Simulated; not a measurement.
# LiCuAuO2 (R3m): convergence with wavefunction cutoff

Aim: find how far wavefunction cutoff must go before the results for LiCuAuO2 settle, at PBE. This setting moves, with any that are tied to it; all else stays.

Program: an electronic-structure code. These are calculated values, not measurements. Logs are shortened: lines on timing, memory, paths and dates and some standing lists are left out, and cuts for length are marked.

**1. The crystal as given**

Symmetry: R3m, No. 160, trigonal system. The conventional cell has a = 3.274 Å, b = 3.274 Å, c = 19.256 Å, α = 90.00°, β = 90.00°, γ = 120.00°. Au (site symmetry 3m) is surrounded by 2 O at 2.07 to 2.10 Å. Around Cu (site symmetry 3m) lie 3 O at 2.01 Å. O (site symmetry 3m) is surrounded by 3 Li at 1.90 Å and 1 Au at 2.10 Å. O (site symmetry 3m) is surrounded by 3 Cu at 2.01 Å and 1 Au at 2.07 Å. Li (site symmetry 3m) has 3 O at 1.90 Å as nearest neighbours.

The cell comes from a database or a generator and needn't be the stable form of this composition.

**2. With wavefunction cutoff 200 eV**

Input file input.yaml:

```yaml
crystal:
  lattice:
    - [1.6371994655, 0.9452375521, 6.418816]
    - [-1.6371994655, 0.9452375521, 6.418816]
    - [0.0, -1.8904751042, 6.418816]
  atoms:
    - { symbol: Au, position: [0.991794, 0.991794, 0.991794] }
    - { symbol: Cu, position: [0.515803, 0.515803, 0.515803] }
    - { symbol: O, position: [0.100922, 0.100922, 0.100922] }
    - { symbol: O, position: [0.884222, 0.884222, 0.884222] }
    - { symbol: Li, position: [0.757259, 0.757259, 0.757259] }
hamiltonian:
  xc: pbe
  pseudopotentials: { kind: paw }
kpoints:
  mp_grid: { grid: [8, 8, 8] }
scf:
  occupations: { method: gaussian, width: 0.05 }
output:
  forces: true
  stress: true
  eigenvalues: true
basis:
  ecutwfc: "200 eV"
```

Potentials or basis: built-in PAW.

Run with:

```
$ dft run input.yaml --threads 2 --pin off --max-ram 5632MiB --backend cpu --events-out ev --progress --plain --runs-dir out
```

Log:

```text
Warning: basis.ecutwfc = 200 eV is below the records' recommended 420 eV, and the density's cutoff is lower with it unless basis.ecutrho_ratio is high enough to keep the records' density cutoff: compare with a run at a higher cutoff
Warning: RAYON_NUM_THREADS=2 ignored (pool sized by the plan → 2); use --threads N
basis.fft_grid_basis auto: the FFT boxes are laid along the combinations [[1, 0, -1], [0, 1, -1], [0, 0, 1]] of the cell's own vectors, 3.274, 3.274 and 6.691 Å long. The dense box has 16×16×32 points. Along the cell's own vectors, as sized, it would have 32×32×32, 4.00 times as many. Of the 6 symmetry operations that the crystal satisfies within crystal.symmetry.tolerance (time reversal apart; of a slab, those that keep its plane) the dense box along the cell's own vectors carries 6, and the one as laid loses 4 of those. basis.fft_grid_basis: typed keeps the cell's own vectors: state it where this run's energies or levels are differenced outside the engine with another run's, or held beside a run that keeps those vectors.
Engine: dft, aarch64-unknown-linux-gnu
Pseudopotentials: kind: paw
Pseudopotential: Au, paw, valence charge 19, recommended cutoff 420 eV (normal), Au.paw
Pseudopotential: Cu, paw, valence charge 19, recommended cutoff 420 eV (normal), Cu.paw
Pseudopotential: O, paw, valence charge 6, recommended cutoff 420 eV (normal), O.paw
Pseudopotential: Li, paw, valence charge 3, recommended cutoff 420 eV (normal), Li.paw
Functional definition: PBE
  parameter kappa = 0.804
  parameter beta = 0.06672455060314922
  exchange = pbe_x(kappa = kappa, mu = beta*pi^2/3)
  correlation = pbe_c(beta = beta)
Crystal: 5 atoms, lattice volume = 59.600 Å³
Basis set: ecut = 200 eV, 387 PW (Γ), FFT grids on a1−a3, a2−a3, a3, exchange–correlation on 32×32×64 points (8 copies of the dense FFT grid, shifted against one another)
Bands: 32, of which v1, the nominal top of the filled ones, is band 27 counted from 1 (26 counted from 0)
Symmetry: 6 space group operations
Space group: R3m (ITA 160), of the structure as read, at distance tolerance 3.9e-5 Å
k-points: 65 of 512 (time reversal used)
Non-local potential: Au, projectors of the file, l = 0: 3, l = 1: 2, l = 2: 2, l = 3: 1
[... 38 lines left out ...]
  E_local      = -8114.694162  (includes V_loc(G=0)·N_el)
  E_nonlocal   = 564.551363
  E_hartree    = 3464.458240
  E_xc         = -488.053237
  E_vxc        = -608.419040  (∫ρ·V_xc dr)
  E_paw        = -11772.258718  (= ΣΔE_a)
  E_vpaw       = -1064.398473  (= ΣTr[D̂ρ^β])
  E_aug_tail   = 0.046766  (compensation charges beyond the density's cutoff)
  E_ewald      = -6075.904653
  E_smearing   = -0.006553  (= −TS)
  E_closure    = 0.000000  (closes the sum)
  Σ components = -21075.763332   (vs F -21075.763332, Δ=0.00e0)
--- Forces (eV/Å), atoms counted from 1 ---
  atom   1  Au     0.00000000     0.00000000     0.51592038
  atom   2  Cu     0.00000000    -0.00000000    -0.97641981
  atom   3  O      0.00000000     0.00000000    -0.49593973
  atom   4  O     -0.00000000     0.00000000     0.72985824
  atom   5  Li     0.00000000     0.00000000     0.22674250
  max |Σ_I F_I| component: 1.62e-4 eV/Å
--- Stress (GPa, compression-positive) ---
       11.784706       0.000000       0.000000
        0.000000      11.784706      -0.000000
       -0.000000      -0.000000      -2.638343
  P = ⅓ Tr σ = 6.9770 GPa (69.770 kbar)
--- Band table (eV; the first three rows and the last of 65) ---
  k-point 0: bands = ["-104.0667", "-97.5810", "-61.4471", "-61.4471", "-61.2917", "-48.3699", "-47.8726", "-47.8726", "-33.6860", "-9.6018", "-8.1067", "3.0013", "4.8648", "4.8855", "4.8855", "6.5643", "6.5643", "6.6858", "6.8005", "6.8005", "7.1508", "7.1508", "8.1833", "8.8212", "8.8212", "10.2982", "10.2982", "11.0068", "15.1315", "16.6353", "20.5597", "22.5318"]
  k-point 1: bands = ["-104.0746", "-97.5824", "-61.4763", "-61.4518", "-61.2646", "-48.3532", "-47.8913", "-47.8785", "-33.6851", "-9.5587", "-8.0978", "3.1443", "4.7815", "4.9678", "5.1524", "6.4605", "6.6056", "6.6385", "6.7644", "6.7781", "7.1947", "7.2256", "8.0669", "8.4916", "8.6852", "9.9872", "10.0641", "11.4200", "15.6121", "16.7392", "20.7312", "22.2100"]
  k-point 2: bands = ["-103.9551", "-97.5571", "-61.4446", "-61.3098", "-61.2149", "-48.3327", "-47.8743", "-47.7986", "-33.6689", "-9.4422", "-8.0752", "3.4271", "4.6590", "5.1172", "5.6583", "6.2072", "6.5461", "6.7044", "6.8937", "7.1331", "7.2063", "7.2515", "7.9465", "8.5154", "8.6609", "9.6147", "9.8224", "12.2146", "16.3469", "17.2081", "19.8319", "21.2990"]
  k-point 64: bands = ["-104.0438", "-97.5759", "-61.5036", "-61.5036", "-61.1375", "-48.2938", "-47.9080", "-47.9080", "-33.6858", "-9.5519", "-8.1905", "4.0423", "4.8737", "4.9755", "4.9755", "5.3495", "6.4830", "6.4830", "6.5441", "6.5441", "7.2564", "7.2564", "8.0716", "9.0033", "9.0033", "9.9561", "9.9561", "13.1836", "13.8158", "17.9406", "19.2487", "22.7619"]
```

Run time: 3 s. Hardware: 2 threads of Arm Neoverse V2, shared host; peak memory 0.34 GiB.

What came out:

- Free energy: -21075.7633 eV
- Pressure: 7.0 GPa
- Largest force: 0.976 eV/Å
- Band gap on the k mesh: none (metal or under the smearing width)

**3. With wavefunction cutoff 250 eV**

input.yaml, as its differences from that of step 2:

```diff
@@ -23,2 +23,2 @@
 basis:
-  ecutwfc: "200 eV"
+  ecutwfc: "250 eV"
```

Potentials or basis: built-in PAW.

Run with:

```
$ dft run input.yaml --threads 2 --pin off --max-ram 5632MiB --backend cpu --events-out ev --progress --plain --runs-dir out
```

Wall time 3.9 s (2 threads of Arm Neoverse V2, shared host); peak memory 0.32 GiB.

What came out:

| Quantity | Value |
| --- | --- |
| Free energy | -21105.2114 eV |
| Pressure | -6.1 GPa |
| Largest force | 0.773 eV/Å |
| Band gap on the k mesh | none (metal or under the smearing width) |

**4. With wavefunction cutoff 300 eV**

input.yaml, as its differences from that of step 3:

```diff
@@ -23,2 +23,2 @@
 basis:
-  ecutwfc: "250 eV"
+  ecutwfc: "300 eV"
```

Run with:

```
$ dft run input.yaml --threads 2 --pin off --max-ram 5632MiB --backend cpu --events-out ev --progress --plain --runs-dir out
```

Wall time 4 s (2 threads of Arm Neoverse V2, shared host); peak memory 0.34 GiB.

Results:

| Item | Value |
| --- | --- |
| Free energy | -21111.1532 eV |
| Pressure | -1.2 GPa |
| Largest force | 0.431 eV/Å |
| Band gap on the k mesh | none (metal or under the smearing width) |

**5. With wavefunction cutoff 350 eV**

input.yaml, as its differences from that of step 4:

```diff
@@ -23,2 +23,2 @@
 basis:
-  ecutwfc: "300 eV"
+  ecutwfc: "350 eV"
```

Run with:

```
$ dft run input.yaml --threads 2 --pin off --max-ram 5632MiB --backend cpu --events-out ev --progress --plain --runs-dir out
```

It took 4.2 s on 2 threads of Arm Neoverse V2, shared host; peak memory 0.35 GiB.

Results:

| Quantity | Value |
| --- | --- |
| Free energy | -21112.2500 eV |
| Pressure | -1.4 GPa |
| Largest force | 0.321 eV/Å |
| Band gap on the k mesh | none (metal or under the smearing width) |

**6. With wavefunction cutoff 400 eV**

input.yaml, as its differences from that of step 5:

```diff
@@ -23,2 +23,2 @@
 basis:
-  ecutwfc: "350 eV"
+  ecutwfc: "400 eV"
```

Potentials or basis: built-in PAW.

Run with:

```
$ dft run input.yaml --threads 2 --pin off --max-ram 5632MiB --backend cpu --events-out ev --progress --plain --runs-dir out
```

Run time: 5.2 s. Hardware: 2 threads of Arm Neoverse V2, shared host; peak memory 0.37 GiB.

It converged, with:

- Free energy: -21112.4275 eV
- Pressure: -1.4 GPa
- Largest force: 0.333 eV/Å
- Band gap on the k mesh: none (metal or under the smearing width)

**7. With wavefunction cutoff 450 eV**

input.yaml, as its differences from that of step 6:

```diff
@@ -23,2 +23,2 @@
 basis:
-  ecutwfc: "400 eV"
+  ecutwfc: "450 eV"
```

Run with:

```
$ dft run input.yaml --threads 2 --pin off --max-ram 5632MiB --backend cpu --events-out ev --progress --plain --runs-dir out
```

Run time: 5.8 s. Hardware: 2 threads of Arm Neoverse V2, shared host; peak memory 0.39 GiB.

Results (log left out):

- Free energy: -21112.4575 eV
- Pressure: -1.4 GPa
- Largest force: 0.336 eV/Å
- Band gap on the k mesh: none (metal or under the smearing width)

**8. With wavefunction cutoff 500 eV**

input.yaml, as its differences from that of step 7:

```diff
@@ -23,2 +23,2 @@
 basis:
-  ecutwfc: "450 eV"
+  ecutwfc: "500 eV"
```

Run with:

```
$ dft run input.yaml --threads 2 --pin off --max-ram 5632MiB --backend cpu --events-out ev --progress --plain --runs-dir out
```

Wall time 6.9 s (2 threads of Arm Neoverse V2, shared host); peak memory 0.41 GiB.

The run converged. Its results:

| Quantity | Value |
| --- | --- |
| Free energy | -21112.4625 eV |
| Pressure | -1.4 GPa |
| Largest force | 0.336 eV/Å |
| Band gap on the k mesh | none (metal or under the smearing width) |

**9. With wavefunction cutoff 600 eV**

input.yaml, as its differences from that of step 8:

```diff
@@ -23,2 +23,2 @@
 basis:
-  ecutwfc: "500 eV"
+  ecutwfc: "600 eV"
```

Potentials or basis: built-in PAW.

Run with:

```
$ dft run input.yaml --threads 2 --pin off --max-ram 5632MiB --backend cpu --events-out ev --progress --plain --runs-dir out
```

Run time: 9 s. Hardware: 2 threads of Arm Neoverse V2, shared host; peak memory 0.45 GiB.

It converged, with:

* Free energy: -21112.4647 eV
* Pressure: -1.4 GPa
* Largest force: 0.336 eV/Å
* Band gap on the k mesh: none (metal or under the smearing width)

**10. With wavefunction cutoff 800 eV**

input.yaml, as its differences from that of step 9:

```diff
@@ -23,2 +23,2 @@
 basis:
-  ecutwfc: "600 eV"
+  ecutwfc: "800 eV"
```

Run with:

```
$ dft run input.yaml --threads 2 --pin off --max-ram 5632MiB --backend cpu --events-out ev --progress --plain --runs-dir out
```

Wall time 12 s (2 threads of Arm Neoverse V2, shared host); peak memory 0.54 GiB.

Results (log left out):

| Item | Value |
| --- | --- |
| Free energy | -21112.4661 eV |
| Pressure | -1.4 GPa |
| Largest force | 0.336 eV/Å |
| Band gap on the k mesh | none (metal or under the smearing width) |

**11. Result**

```tsv
wavefunction cutoff	energy less the tightest run, at zero smearing (meV/atom)	pressure (GPa)	largest force (eV/Å)	SCF cycles	CPU time (s)	peak memory (GiB)
200 eV	7340.54	6.98	0.976	14	5.9	0.34
250 eV	1450.95	-6.08	0.773	14	7.5	0.32
300 eV	262.62	-1.17	0.431	12	7.8	0.34
350 eV	43.23	-1.40	0.321	11	8.2	0.35
400 eV	7.73	-1.40	0.333	12	10	0.37
450 eV	1.72	-1.38	0.336	11	11	0.39
500 eV	0.73	-1.38	0.336	11	14	0.41
600 eV	0.28	-1.38	0.336	11	18	0.45
800 eV	0.00	-1.38	0.336	11	24	0.54
```

Against the tightest run, the energy stays within 1 meV/atom from 500 eV on; the pressure stays within 0.1 GPa from 350 eV on; the largest force stays within 0.005 eV/Å from 400 eV on. The tightest run that finished is the yardstick and may itself not be fully converged.

Caveats: an odd number of electrons without spin polarisation forces a metal; a magnetic or distorted state may lie lower; the run has no spin polarisation; semilocal functionals often make such compounds metallic where correlation or magnetic order opens a gap, which also shifts bond lengths.
